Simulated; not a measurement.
# Molecular dynamics of Sc8H7Cl8

Input file:

```yaml
accuracy: low
crystal:
  lattice:
    - [-3.565158, -2.058345, 9.416298]
    - [3.565158, -2.058345, 9.416298]
    - [0.0, 4.11669, 9.416298]
  atoms:
    - { symbol: Sc, position: [0.8786325, 0.8786325, 0.8786325] }
    - { symbol: Sc, position: [0.1213675, 0.1213675, 0.1213675] }
    - { symbol: H, position: [0.8063616, 0.8063616, 0.8063616] }
    - { symbol: H, position: [0.1936384, 0.1936384, 0.1936384] }
    - { symbol: Cl, position: [0.3963026, 0.3963026, 0.3963026] }
    - { symbol: Cl, position: [0.6036974, 0.6036974, 0.6036974] }
    - { symbol: Sc, position: [0.3786325, 0.3786325, 0.8786325] }
    - { symbol: Sc, position: [0.6213675, 0.6213675, 0.1213675] }
    - { symbol: H, position: [0.3063616, 0.3063616, 0.8063616] }
    - { symbol: Cl, position: [0.8963026, 0.8963026, 0.3963026] }
    - { symbol: Cl, position: [0.1036974, 0.1036974, 0.6036974] }
    - { symbol: Sc, position: [0.3786325, 0.8786325, 0.3786325] }
    - { symbol: Sc, position: [0.6213675, 0.1213675, 0.6213675] }
    - { symbol: H, position: [0.3063616, 0.8063616, 0.3063616] }
    - { symbol: H, position: [0.6936384, 0.1936384, 0.6936384] }
    - { symbol: Cl, position: [0.8963026, 0.3963026, 0.8963026] }
    - { symbol: Cl, position: [0.1036974, 0.6036974, 0.1036974] }
    - { symbol: Sc, position: [0.8786325, 0.3786325, 0.3786325] }
    - { symbol: Sc, position: [0.1213675, 0.6213675, 0.6213675] }
    - { symbol: H, position: [0.8063616, 0.3063616, 0.3063616] }
    - { symbol: H, position: [0.1936384, 0.6936384, 0.6936384] }
    - { symbol: Cl, position: [0.3963026, 0.8963026, 0.8963026] }
    - { symbol: Cl, position: [0.6036974, 0.1036974, 0.1036974] }
basis:
  ecutwfc: 420.0
kpoints:
  mp_grid: { grid: [2, 2, 2] }
hamiltonian:
  xc: pbe
scf:
  occupations: { method: fermi_dirac, width: 0.05 }
  lower_state_search: "off"
md:
  timestep: 0.75
  n_steps: 190
  ensemble: nve
  temperature: 2400.0
  initial_velocities: maxwell_boltzmann
  seed: 192175
```

Run as:

```bash
$ dft run input.yaml --threads 2 --pin off --max-ram 5120MiB --backend cpu --events-out ev --progress --plain --runs-dir out
```

It starts from an unrelaxed structure (largest force component 0.43 eV/Å).

Output, in part (step lines):

```
md step     0: t =     0.00 fs  T =  2400.0 K  F+E_penalty+E_count = -25865.27754557 eV  E_kin = 6.824928 eV  conserved = -25858.45261762 eV  (11 SCF iters)
md step     1: t =     0.75 fs  T =  2382.3 K  F+E_penalty+E_count = -25865.22701254 eV  E_kin = 6.774496 eV  conserved = -25858.45251621 eV  (10 SCF iters)
md step     2: t =     1.50 fs  T =  2331.3 K  F+E_penalty+E_count = -25865.08144439 eV  E_kin = 6.629540 eV  conserved = -25858.45190489 eV  (10 SCF iters)
md step     3: t =     2.25 fs  T =  2250.8 K  F+E_penalty+E_count = -25864.85134713 eV  E_kin = 6.400615 eV  conserved = -25858.45073188 eV  (10 SCF iters)
md step     4: t =     3.00 fs  T =  2147.6 K  F+E_penalty+E_count = -25864.55607194 eV  E_kin = 6.107056 eV  conserved = -25858.44901592 eV  (10 SCF iters)
md step     5: t =     3.75 fs  T =  2031.3 K  F+E_penalty+E_count = -25864.22327907 eV  E_kin = 5.776376 eV  conserved = -25858.44690263 eV  (6 SCF iters)
md step     6: t =     4.50 fs  T =  1913.6 K  F+E_penalty+E_count = -25863.88648204 eV  E_kin = 5.441790 eV  conserved = -25858.44469177 eV  (5 SCF iters)
md step     7: t =     5.25 fs  T =  1806.6 K  F+E_penalty+E_count = -25863.58033053 eV  E_kin = 5.137535 eV  conserved = -25858.44279560 eV  (5 SCF iters)
[... lines left out ...]
md step   190: t =   142.50 fs  T =  1313.2 K  F+E_penalty+E_count = -25862.18071172 eV  E_kin = 3.734499 eV  conserved = -25858.44621259 eV  (9 SCF iters)
```

The steps, from the saved trajectory:

| time (fs) | T (K) | potential energy less start (eV) | conserved less start (meV/atom) |
| --- | --- | --- | --- |
| 0 | 2400 | 0.000 | 0.00 |
| 4.5 | 1914 | 1.391 | 0.34 |
| 9 | 1643 | 2.160 | 0.36 |
| 13.5 | 1752 | 1.846 | 0.15 |
| 18 | 1485 | 2.612 | 0.36 |
| 22.5 | 1347 | 2.999 | 0.20 |
| 27 | 1087 | 3.740 | 0.31 |
| 31.5 | 886 | 4.311 | 0.27 |
| 36 | 823 | 4.489 | 0.23 |
| 40.5 | 672 | 4.921 | 0.31 |
| 45 | 612 | 5.093 | 0.34 |
| 49.5 | 765 | 4.656 | 0.29 |
| 54 | 894 | 4.287 | 0.25 |
| 58.5 | 822 | 4.493 | 0.21 |
| 63 | 714 | 4.803 | 0.42 |
| 67.5 | 1040 | 3.870 | 0.15 |
| 72 | 999 | 3.991 | 0.31 |
| 76.5 | 942 | 4.153 | 0.30 |
| 81 | 923 | 4.207 | 0.30 |
| 85.5 | 991 | 4.013 | 0.28 |
| 90 | 1057 | 3.827 | 0.28 |
| 94.5 | 1101 | 3.702 | 0.28 |
| 99 | 1205 | 3.405 | 0.23 |
| 103.5 | 1179 | 3.478 | 0.28 |
| 108 | 1224 | 3.351 | 0.23 |
| 112.5 | 1270 | 3.220 | 0.27 |
| 117 | 1258 | 3.252 | 0.25 |
| 121.5 | 1188 | 3.453 | 0.29 |
| 126 | 1118 | 3.651 | 0.30 |
| 130.5 | 1146 | 3.571 | 0.28 |
| 135 | 1256 | 3.259 | 0.26 |
| 139.5 | 1304 | 3.123 | 0.28 |

All steps were run. The conserved energy stayed within 0.5 meV per atom of its start (net change 0.28 meV per atom), so the integration is sound. Over the second half the temperature averaged 0.47 of the 2400 K drawn at the start: a run that starts near a minimum puts about half its kinetic energy into the potential. A run of 0.14 ps of so small a system gives no equilibrium averages. Limits of this set-up: coarse k mesh, odd electron count without spin, a small cell, in which the defect meets its images, a typed lattice constant that wasn't relaxed here, low accuracy level.

Mean squared displacements from the first frame to the last, about the centre of mass: Sc 0.06 Å², H 0.07 Å², Cl 0.12 Å².

Last frame:

```xyz
23
Lattice="-3.5652 -2.0583 9.4163 3.5652 -2.0583 9.4163 0.0000 4.1167 9.4163" Properties=species:S:1:pos:R:3
Sc 0.004 -0.040 24.846
Sc -0.082 0.086 3.548
H -0.245 0.230 22.896
H -0.092 -0.129 5.423
Cl -0.035 0.211 11.204
Cl 0.272 -0.181 17.102
Sc 0.083 1.908 15.319
Sc -0.176 -1.699 12.810
H 0.075 1.970 13.263
Cl -0.070 -1.958 20.387
Cl 0.086 1.726 7.381
Sc 1.659 -1.315 15.371
Sc -1.798 1.034 12.820
H 1.864 -1.193 13.450
H -1.894 1.135 14.912
Cl -2.083 1.197 20.742
Cl 1.675 -1.134 7.796
Sc -1.698 -1.222 15.520
Sc 1.974 1.136 12.999
H -1.946 -0.741 13.120
H 1.690 0.783 14.997
Cl 1.690 1.492 20.666
Cl -1.478 -1.210 7.417
```

The run took 16 min on 2 threads of Intel(R) Xeon(R) Platinum 8488C (Sapphire Rapids) (shared host), peak memory 1.2 GiB.
